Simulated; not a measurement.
# ZrH₂ (triplet): PBE, r2SCAN, PBE0, B3LYP, r2SCANh over vertical spin and charge gaps and displaced geometries, def2-TZVPP, part 2 of 3

Earlier steps stand in the parts before.

## 13. r2SCAN, charge 1, quartet

in.yaml

```yaml
crystal:
  periodic: [false, false, false]
  atoms:
    - {symbol: Zr, position_ang: [0.000000, 0.000000, 0.000000]}
    - {symbol: H, position_ang: [0.000000, 0.000000, -1.963300]}
    - {symbol: H, position_ang: [0.000000, 0.000000, 1.963300]}
basis:
  gaussian: {orbitals: def2-TZVPP}
total_charge: 1
magnetization: {spin_polarized: true, initial_magnetization: 3}
hamiltonian: {xc: {name: r2SCAN}}
```

Command:

```console
dft run in.yaml --threads 1 --pin off --events-out ev --progress --plain --max-ram 2393MiB
```

What it wrote, shortened:

```text
Functional definition: r2SCAN
  name "r2SCAN"
  cite "Furness, Kaplan, Ning, Perdew & Sun, J. Phys. Chem. Lett. 11, 8208 (2020) doi:10.1021/acs.jpclett.0c02405"
  cite "Furness, Kaplan, Ning, Perdew & Sun, J. Phys. Chem. Lett. 11, 9248 (2020) doi:10.1021/acs.jpclett.0c03077"
  parent r2scan
[...]
430 factors; their error is unknown
[...]
mean field -1300.63596472 eV, -47.7974901009 hartree, gradient 1.1e-6 eV, S^2 3.763506; 27 other end points of the search recorded, 0 dependent functions left out
reference -1300.63597883 eV, -47.7974906192 hartree; 8, 5 occupied and 76, 79 virtual orbitals, 430 factors
Total energy: -1300.63597883 eV, -47.7974906192 hartree
```

Run time: 2 min. Hardware: 1 thread of Arm Neoverse V1, shared host.

From the report: ⟨S²⟩ of the determinant 3.764 (pure quartet: 3.75).

From charge 0, triplet: +820.4 kJ/mol.

## 14. r2SCAN, displaced geometry v1

in.yaml

```yaml
crystal:
  periodic: [false, false, false]
  atoms:
    - {symbol: Zr, position_ang: [-0.015433, -0.009008, 0.021640]}
    - {symbol: H, position_ang: [-0.016266, -0.025151, -1.952813]}
    - {symbol: H, position_ang: [0.031698, 0.034159, 1.931173]}
basis:
  gaussian: {orbitals: def2-TZVPP}
magnetization: {spin_polarized: true, initial_magnetization: 2}
hamiltonian: {xc: {name: r2SCAN}}
output: {forces: true}
```

Launched as before.

What it wrote:

```text
Functional definition: r2SCAN
  name "r2SCAN"
  cite "Furness, Kaplan, Ning, Perdew & Sun, J. Phys. Chem. Lett. 11, 8208 (2020) doi:10.1021/acs.jpclett.0c02405"
  cite "Furness, Kaplan, Ning, Perdew & Sun, J. Phys. Chem. Lett. 11, 9248 (2020) doi:10.1021/acs.jpclett.0c03077"
  parent r2scan
  parameter k0 = 0.174
  parameter k1 = 0.065
  parameter a1 = 4.9479
  exchange = r2scan_x(k0 = k0, k1 = k1, a1 = a1)
  correlation = r2scan_c
430 factors; their error is unknown
mean field evaluation 1: about -1305.9366 eV, gradient 1.6e1 eV
mean field evaluation 2: about -1307.2333 eV, gradient 8.5e0 eV
mean field evaluation 4: about -1307.9223 eV, gradient 7.8e-1 eV
mean field evaluation 8: about -1307.9274 eV, gradient 2.8e-1 eV
mean field evaluation 16: about -1309.1291 eV, gradient 9.0e-2 eV
mean field evaluation 32: about -1309.1295 eV, gradient 2.0e-6 eV
mean field evaluation 64: about -1309.1292 eV, gradient 2.9e-4 eV
mean field evaluation 96: about -1309.1288 eV, gradient 3.6e-4 eV
mean field evaluation 128: about -1308.4744 eV, gradient 1.7e0 eV
mean field evaluation 160: about -1309.1285 eV, gradient 4.0e-1 eV
mean field evaluation 192: about -1308.3657 eV, gradient 3.8e-1 eV
mean field -1309.12948659 eV, -48.1096212723 hartree, gradient 2.0e-6 eV, S^2 2.003433; 8 other end points of the search recorded, 0 dependent functions left out
the calculation of the forces begins
reference -1309.12951184 eV, -48.1096222004 hartree; 8, 6 occupied and 76, 78 virtual orbitals, 430 factors
Total energy: -1309.12951184 eV, -48.1096222004 hartree
Atom 0 at    -0.015433    -0.009008     0.021640 Å, force    -0.133266    -0.083050    -0.475474 eV/Å
Atom 1 at    -0.016266    -0.025151    -1.952813 Å, force     0.060096     0.035975     0.028041 eV/Å
Atom 2 at     0.031698     0.034159     1.931173 Å, force     0.073170     0.047075     0.447433 eV/Å
Dipole moment:    -0.022849    -0.013207     0.050017 e Å
```

Wall time 85 s (1 thread of Arm Neoverse V1, shared host).

From the report: ⟨S²⟩ of the determinant 2.003 (pure triplet: 2.00).

From charge 0, triplet: +0.9 kJ/mol.

## 15. r2SCAN, displaced geometry v2

in.yaml

```yaml
crystal:
  periodic: [false, false, false]
  atoms:
    - {symbol: Zr, position_ang: [0.084376, 0.005225, -0.005002]}
    - {symbol: H, position_ang: [-0.080498, 0.013599, -1.956709]}
    - {symbol: H, position_ang: [-0.003878, -0.018825, 1.961711]}
basis:
  gaussian: {orbitals: def2-TZVPP}
magnetization: {spin_polarized: true, initial_magnetization: 2}
hamiltonian: {xc: {name: r2SCAN}}
output: {forces: true}
```

Launched as before.

What it wrote:

```text
Functional definition: r2SCAN
  name "r2SCAN"
  cite "Furness, Kaplan, Ning, Perdew & Sun, J. Phys. Chem. Lett. 11, 8208 (2020) doi:10.1021/acs.jpclett.0c02405"
  cite "Furness, Kaplan, Ning, Perdew & Sun, J. Phys. Chem. Lett. 11, 9248 (2020) doi:10.1021/acs.jpclett.0c03077"
  parent r2scan
  parameter k0 = 0.174
  parameter k1 = 0.065
  parameter a1 = 4.9479
  exchange = r2scan_x(k0 = k0, k1 = k1, a1 = a1)
  correlation = r2scan_c
430 factors; their error is unknown
mean field evaluation 1: about -1305.9975 eV, gradient 1.6e1 eV
mean field evaluation 2: about -1306.8827 eV, gradient 1.2e1 eV
mean field evaluation 4: about -1308.5579 eV, gradient 1.8e0 eV
mean field evaluation 8: about -1308.6322 eV, gradient 1.4e-1 eV
mean field evaluation 16: about -1309.1583 eV, gradient 2.2e-1 eV
mean field evaluation 32: about -1309.1764 eV, gradient 1.1e-5 eV
mean field evaluation 64: about -1309.1760 eV, gradient 9.3e-2 eV
mean field evaluation 96: about -1308.0661 eV, gradient 5.4e0 eV
mean field evaluation 128: about -1309.1334 eV, gradient 8.4e-1 eV
mean field evaluation 160: about -1308.4775 eV, gradient 7.5e-1 eV
mean field evaluation 192: about -1309.0914 eV, gradient 4.0e0 eV
mean field -1309.17640693 eV, -48.1113455630 hartree, gradient 1.2e-6 eV, S^2 2.005916; 9 other end points of the search recorded, 0 dependent functions left out
the calculation of the forces begins
reference -1309.17643192 eV, -48.1113464816 hartree; 8, 6 occupied and 76, 78 virtual orbitals, 430 factors
Total energy: -1309.17643192 eV, -48.1113464816 hartree
Atom 0 at     0.084376     0.005225    -0.005002 Å, force     0.557314     0.033645     0.058747 eV/Å
Atom 1 at    -0.080498     0.013599    -1.956709 Å, force    -0.280342    -0.017546     0.036097 eV/Å
Atom 2 at    -0.003878    -0.018825     1.961711 Å, force    -0.276973    -0.016099    -0.094844 eV/Å
Dipole moment:     0.120888     0.007843    -0.010025 e Å
```

Wall time 86 s (1 thread of Arm Neoverse V1, shared host).

From the report: ⟨S²⟩ of the determinant 2.006 (pure triplet: 2.00).

From charge 0, triplet: -3.6 kJ/mol.

## 16. PBE0, charge 0, triplet

in.yaml

```yaml
crystal:
  periodic: [false, false, false]
  atoms:
    - {symbol: Zr, position_ang: [0.000000, 0.000000, 0.000000]}
    - {symbol: H, position_ang: [0.000000, 0.000000, -1.963300]}
    - {symbol: H, position_ang: [0.000000, 0.000000, 1.963300]}
basis:
  gaussian: {orbitals: def2-TZVPP}
magnetization: {spin_polarized: true, initial_magnetization: 2}
hamiltonian: {xc: {name: PBE0}}
output: {forces: true, orbitals: {seedname: orbitals}}
```

Same command.

What it wrote, shortened:

```text
Functional definition: PBE0
  name "PBE0"
  cite "Adamo & Barone, J. Chem. Phys. 110, 6158 (1999) doi:10.1063/1.478522"
  cite "Perdew, Burke & Ernzerhof, Phys. Rev. Lett. 77, 3865 (1996) doi:10.1103/PhysRevLett.77.3865"
  parent pbe
[...]
508 factors; their error is unknown
[...]
mean field -1308.21145509 eV, -48.0758842369 hartree, gradient 1.8e-6 eV, S^2 2.003055; 4 other end points of the search recorded, 0 dependent functions left out
[...]
reference -1308.21149352 eV, -48.0758856494 hartree; 8, 6 occupied and 76, 78 virtual orbitals, 508 factors
Total energy: -1308.21149352 eV, -48.0758856494 hartree
Atom 0 at     0.000000     0.000000     0.000000 Å, force     0.000000     0.000000     0.000000 eV/Å
Atom 1 at     0.000000     0.000000    -1.963300 Å, force    -0.000000    -0.000000     0.004877 eV/Å
Atom 2 at     0.000000     0.000000     1.963300 Å, force    -0.000000    -0.000000    -0.004877 eV/Å
Dipole moment:    -0.000000    -0.000000    -0.000000 e Å
```

Wall time 11 s (1 thread of Arm Neoverse V1, shared host).

From the report: ⟨S²⟩ of the determinant 2.003 (pure triplet: 2.00).

## 17. PBE0, charge 0, singlet

in.yaml: that of step 16 with these lines changed.

```diff
@@ -8,3 +8,3 @@
   gaussian: {orbitals: def2-TZVPP}
-magnetization: {spin_polarized: true, initial_magnetization: 2}
+magnetization: {spin_polarized: true, initial_magnetization: 0}
 hamiltonian: {xc: {name: PBE0}}
```

The command is unchanged.

What it wrote, shortened:

```text
Functional definition: PBE0
  name "PBE0"
  cite "Adamo & Barone, J. Chem. Phys. 110, 6158 (1999) doi:10.1063/1.478522"
  cite "Perdew, Burke & Ernzerhof, Phys. Rev. Lett. 77, 3865 (1996) doi:10.1103/PhysRevLett.77.3865"
  parent pbe
[...]
508 factors; their error is unknown
[...]
mean field -1308.02184227 eV, -48.0689160944 hartree, gradient 9.5e-6 eV, S^2 0.989715; 7 other end points of the search recorded, 0 dependent functions left out
[...]
reference -1308.02187895 eV, -48.0689174424 hartree; 7, 7 occupied and 77, 77 virtual orbitals, 508 factors
Total energy: -1308.02187895 eV, -48.0689174424 hartree
Atom 0 at     0.000000     0.000000     0.000000 Å, force     0.000000     0.000000     0.000000 eV/Å
Atom 1 at     0.000000     0.000000    -1.963300 Å, force    -0.000000    -0.000000     0.042606 eV/Å
Atom 2 at     0.000000     0.000000     1.963300 Å, force    -0.000000    -0.000000    -0.042606 eV/Å
Dipole moment:    -0.000000     0.000000     0.000000 e Å
```

It took 8 s on 1 thread of Arm Neoverse V1, shared host.

From the report: ⟨S²⟩ of the determinant 0.990 (pure singlet: 0.00). The determinant of PBE0 (⟨S²⟩ 0.99) is far from a pure spin state, so its energy mixes those of several spin states; that is harmless only where they are near-degenerate.

From charge 0, triplet: +18.3 kJ/mol.

## 18. PBE0, charge 0, quintet

in.yaml: that of step 17 with these lines changed.

```diff
@@ -8,4 +8,4 @@
   gaussian: {orbitals: def2-TZVPP}
-magnetization: {spin_polarized: true, initial_magnetization: 0}
+magnetization: {spin_polarized: true, initial_magnetization: 4}
 hamiltonian: {xc: {name: PBE0}}
-output: {forces: true, orbitals: {seedname: orbitals}}
+output: {orbitals: {seedname: orbitals}}
```

Same command.

What it wrote, shortened:

```text
Functional definition: PBE0
  name "PBE0"
  cite "Adamo & Barone, J. Chem. Phys. 110, 6158 (1999) doi:10.1063/1.478522"
  cite "Perdew, Burke & Ernzerhof, Phys. Rev. Lett. 77, 3865 (1996) doi:10.1103/PhysRevLett.77.3865"
  parent pbe
[...]
508 factors; their error is unknown
[...]
mean field -1306.19348396 eV, -48.0017251656 hartree, gradient 2.8e-6 eV, S^2 6.008028; 8 other end points of the search recorded, 0 dependent functions left out
reference -1306.19352571 eV, -48.0017267001 hartree; 9, 5 occupied and 75, 79 virtual orbitals, 508 factors
Total energy: -1306.19352571 eV, -48.0017267001 hartree
```

Wall time 11 s (1 thread of Arm Neoverse V1, shared host).

From the report: ⟨S²⟩ of the determinant 6.008 (pure quintet: 6.00).

From charge 0, triplet: +194.7 kJ/mol.

## 19. PBE0, charge 1, doublet

in.yaml: that of step 18 with these lines changed.

```diff
@@ -8,3 +8,4 @@
   gaussian: {orbitals: def2-TZVPP}
-magnetization: {spin_polarized: true, initial_magnetization: 4}
+total_charge: 1
+magnetization: {spin_polarized: true, initial_magnetization: 1}
 hamiltonian: {xc: {name: PBE0}}
```

The command is unchanged.

What it wrote, shortened:

```text
Functional definition: PBE0
  name "PBE0"
  cite "Adamo & Barone, J. Chem. Phys. 110, 6158 (1999) doi:10.1063/1.478522"
  cite "Perdew, Burke & Ernzerhof, Phys. Rev. Lett. 77, 3865 (1996) doi:10.1103/PhysRevLett.77.3865"
  parent pbe
[...]
508 factors; their error is unknown
[...]
mean field -1300.27625984 eV, -47.7842711904 hartree, gradient 4.8e-6 eV, S^2 0.752000; 5 other end points of the search recorded, 0 dependent functions left out
reference -1300.27628860 eV, -47.7842722470 hartree; 7, 6 occupied and 77, 78 virtual orbitals, 508 factors
Total energy: -1300.27628860 eV, -47.7842722470 hartree
```

It took 11 s on 1 thread of Arm Neoverse V1, shared host.

From the report: ⟨S²⟩ of the determinant 0.752 (pure doublet: 0.75).

From charge 0, triplet: +765.6 kJ/mol.

## 20. PBE0, charge 1, quartet

in.yaml: that of step 19 with these lines changed.

```diff
@@ -9,3 +9,3 @@
 total_charge: 1
-magnetization: {spin_polarized: true, initial_magnetization: 1}
+magnetization: {spin_polarized: true, initial_magnetization: 3}
 hamiltonian: {xc: {name: PBE0}}
```

The command is unchanged.

What it wrote, shortened:

```text
Functional definition: PBE0
  name "PBE0"
  cite "Adamo & Barone, J. Chem. Phys. 110, 6158 (1999) doi:10.1063/1.478522"
  cite "Perdew, Burke & Ernzerhof, Phys. Rev. Lett. 77, 3865 (1996) doi:10.1103/PhysRevLett.77.3865"
  parent pbe
[...]
508 factors; their error is unknown
[...]
mean field -1299.63802438 eV, -47.7608164698 hartree, gradient 5.1e-6 eV, S^2 3.762325; 9 other end points of the search recorded, 0 dependent functions left out
reference -1299.63805298 eV, -47.7608175207 hartree; 8, 5 occupied and 76, 79 virtual orbitals, 508 factors
Total energy: -1299.63805298 eV, -47.7608175207 hartree
```

Wall time 13 s (1 thread of Arm Neoverse V1, shared host).

From the report: ⟨S²⟩ of the determinant 3.762 (pure quartet: 3.75).

From charge 0, triplet: +827.2 kJ/mol.

## 21. PBE0, displaced geometry v1

in.yaml

```yaml
crystal:
  periodic: [false, false, false]
  atoms:
    - {symbol: Zr, position_ang: [-0.015433, -0.009008, 0.021640]}
    - {symbol: H, position_ang: [-0.016266, -0.025151, -1.952813]}
    - {symbol: H, position_ang: [0.031698, 0.034159, 1.931173]}
basis:
  gaussian: {orbitals: def2-TZVPP}
magnetization: {spin_polarized: true, initial_magnetization: 2}
hamiltonian: {xc: {name: PBE0}}
output: {forces: true, orbitals: {seedname: orbitals}}
```

Launched as before.

What it wrote, shortened:

```text
Functional definition: PBE0
  name "PBE0"
  cite "Adamo & Barone, J. Chem. Phys. 110, 6158 (1999) doi:10.1063/1.478522"
  cite "Perdew, Burke & Ernzerhof, Phys. Rev. Lett. 77, 3865 (1996) doi:10.1103/PhysRevLett.77.3865"
  parent pbe
[...]
508 factors; their error is unknown
[...]
mean field -1308.20176018 eV, -48.0755279555 hartree, gradient 1.1e-11 eV, S^2 2.003033; 7 other end points of the search recorded, 0 dependent functions left out
[...]
reference -1308.20179860 eV, -48.0755293675 hartree; 8, 6 occupied and 76, 78 virtual orbitals, 508 factors
Total energy: -1308.20179860 eV, -48.0755293675 hartree
Atom 0 at    -0.015433    -0.009008     0.021640 Å, force    -0.117767    -0.073782    -0.471864 eV/Å
Atom 1 at    -0.016266    -0.025151    -1.952813 Å, force     0.052593     0.031549     0.033990 eV/Å
Atom 2 at     0.031698     0.034159     1.931173 Å, force     0.065174     0.042233     0.437874 eV/Å
Dipole moment:    -0.022013    -0.012704     0.048941 e Å
```

It took 49 s on 1 thread of Arm Neoverse V1, shared host.

From the report: ⟨S²⟩ of the determinant 2.003 (pure triplet: 2.00).

From charge 0, triplet: +0.9 kJ/mol.

## 22. PBE0, displaced geometry v2

in.yaml

```yaml
crystal:
  periodic: [false, false, false]
  atoms:
    - {symbol: Zr, position_ang: [0.084376, 0.005225, -0.005002]}
    - {symbol: H, position_ang: [-0.080498, 0.013599, -1.956709]}
    - {symbol: H, position_ang: [-0.003878, -0.018825, 1.961711]}
basis:
  gaussian: {orbitals: def2-TZVPP}
magnetization: {spin_polarized: true, initial_magnetization: 2}
hamiltonian: {xc: {name: PBE0}}
output: {forces: true, orbitals: {seedname: orbitals}}
```

Same command.

What it wrote, shortened:

```text
Functional definition: PBE0
  name "PBE0"
  cite "Adamo & Barone, J. Chem. Phys. 110, 6158 (1999) doi:10.1063/1.478522"
  cite "Perdew, Burke & Ernzerhof, Phys. Rev. Lett. 77, 3865 (1996) doi:10.1103/PhysRevLett.77.3865"
  parent pbe
[...]
508 factors; their error is unknown
[...]
mean field -1308.24402588 eV, -48.0770811915 hartree, gradient 2.0e-10 eV, S^2 2.004114; 5 other end points of the search recorded, 0 dependent functions left out
[...]
reference -1308.24406435 eV, -48.0770826051 hartree; 8, 6 occupied and 76, 78 virtual orbitals, 508 factors
Total energy: -1308.24406435 eV, -48.0770826051 hartree
Atom 0 at     0.084376     0.005225    -0.005002 Å, force     0.491500     0.029597     0.059694 eV/Å
Atom 1 at    -0.080498     0.013599    -1.956709 Å, force    -0.247271    -0.015545     0.039118 eV/Å
Atom 2 at    -0.003878    -0.018825     1.961711 Å, force    -0.244229    -0.014052    -0.098811 eV/Å
Dipole moment:     0.117023     0.007275    -0.009843 e Å
```

Run time: 27 s. Hardware: 1 thread of Arm Neoverse V1, shared host.

From the report: ⟨S²⟩ of the determinant 2.004 (pure triplet: 2.00).

From charge 0, triplet: -3.1 kJ/mol.

[end of part 2 of 3]
